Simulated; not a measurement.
A first try at a comparison of magnetic orders of CoMo, space group P-6m2, using the DFT code, driven from Python.

Notebook, run cell by cell (the value of a cell's last expression is shown):

**Cell 1**
```python
import dft
import numpy as np
import pandas as pd
```

**Cell 2**
```python
def count_gap(report):
    # lowest empty less highest filled band, counting bands; zero where they overlap
    return max(report.get("gap_by_band_count_ev") or 0.0, 0.0)
```

**Cell 3**
```python
CELL = [
    (5.389856, 0.0, 0.0),
    (-1.347464, 2.333876, 0.0),
    (0.0, 0.0, 4.183618),
]
ATOMS = [
    ("Co", (1 / 3, 1 / 3, 0.5)),
    ("Mo", (1 / 6, 2 / 3, 0.0)),
    ("Co", (5 / 6, 1 / 3, 0.5)),
    ("Mo", (2 / 3, 2 / 3, 0.0)),
]
```

**Cell 4**
```python
def magnet(moments):
    crystal = dft.Crystal(lattice=dft.Lattice.of(CELL))
    for (symbol, position), moment in zip(ATOMS, moments):
        crystal = crystal.atom(symbol, position, moment=moment or None)
    return crystal

# starting moments in muB, one an atom
orders = {
    "FM": [2.0, 0, 2.0, 0],
    "AFM": [2.0, 0, -2.0, 0],
}
```

**Cell 5**
```python
row = []
for label, moments in orders.items():
    job = (
        magnet(moments).calculation()
        .functional("r2scan")
        .basis(24 * dft.Ha)
        .kpoints(13, 13, 7)
        .occupations("fermi_dirac", width=0.05)
        .spin("collinear")
        .band_table()
    )
    data = job.run().report
    rows.append((label, data["free_energy_ev"], data["magnetization_mub"], data["absolute_magnetization_mub"], max(abs(m) for m in data["site_moments_mub"]), count_gap(data)))
    print(label, "site moments:", [round(m, 2) for m in data["site_moments_mub"]])
```
Output:
```text
Traceback (most recent call last):
  File "<cell 5>", line 13, in <module>
    rows.append((label, data["free_energy_ev"], data["magnetization_mub"], data["absolute_magnetization_mub"], max(abs(m) for m in data["site_moments_mub"]), count_gap(data)))
    ^^^^
NameError: name 'rows' is not defined. Did you mean: 'row'?
```

Why does it end like this?

The fault: a variable's name is misspelt. The correction:

```diff
--- before
+++ after
@@
 # %%
-row = []
+rows = []
 for label, moments in orders.items():
```

Notebook, run cell by cell (the value of a cell's last expression is shown):

(earlier cells as before)

In [5]:
```python
rows = []
for label, moments in orders.items():
    job = (
        magnet(moments).calculation()
        .functional("r2scan")
        .basis(24 * dft.Ha)
        .kpoints(13, 13, 7)
        .occupations("fermi_dirac", width=0.05)
        .spin("collinear")
        .band_table()
    )
    data = job.run().report
    rows.append((label, data["free_energy_ev"], data["magnetization_mub"], data["absolute_magnetization_mub"], max(abs(m) for m in data["site_moments_mub"]), count_gap(data)))
    print(label, "site moments:", [round(m, 2) for m in data["site_moments_mub"]])
```
```text
FM site moments: [1.19, -0.09, 1.19, -0.09]
AFM site moments: [1.41, -0.06, -1.41, 0.06]
```

In [6]:
```python
# the same cell with no spin polarisation
plain = (
    magnet([0] * len(ATOMS)).calculation()
    .functional("r2scan")
    .basis(24 * dft.Ha)
    .kpoints(13, 13, 7)
    .occupations("fermi_dirac", width=0.05)
    .band_table()
)
data = plain.run().report
rows.append(("NM", data["free_energy_ev"], 0.0, 0.0, 0.0, count_gap(data)))
```

In [7]:
```python
lowest = min(row[1] for row in rows)
rows = [(row[0], 1000 * (row[1] - lowest) / 2, *row[2:]) for row in sorted(rows, key=lambda row: row[1])]
print(pd.DataFrame(rows, columns=["order", "meV/magnetic atom", "net muB", "absolute muB", "largest site muB", "gap by band count eV"]).round(4).to_string(index=False))
print("lowest of these starts:", rows[0][0])
```
```text
order  meV/magnetic atom  net muB  absolute muB  largest site muB  gap by band count eV
   FM             0.0000   1.9556        2.8507            1.1893                   0.0
  AFM             7.9803   0.0000        3.2427            1.4112                   0.0
   NM            88.8843   0.0000        0.0000            0.0000                   0.0
lowest of these starts: FM
```

Reading the output:
- The magnetic order follows from the starting moments and needn't be the lowest.
- A gap by band count of zero or less means overlapping bands, a metal.
- r2SCAN tends to overestimate the moments of itinerant magnets.
- This cell is a computed structure, which may not be the phase found in nature.
- Gaps and levels are Kohn-Sham values on a finite set of k-points, without spin-orbit coupling.
- Each row is the state reached from that start at the given structure, not necessarily the lowest of its order; other orders weren't tried.
- Timing: 21 min on 1 thread of Arm Neoverse V1, with other jobs on the host, peak memory 1.4 GiB.
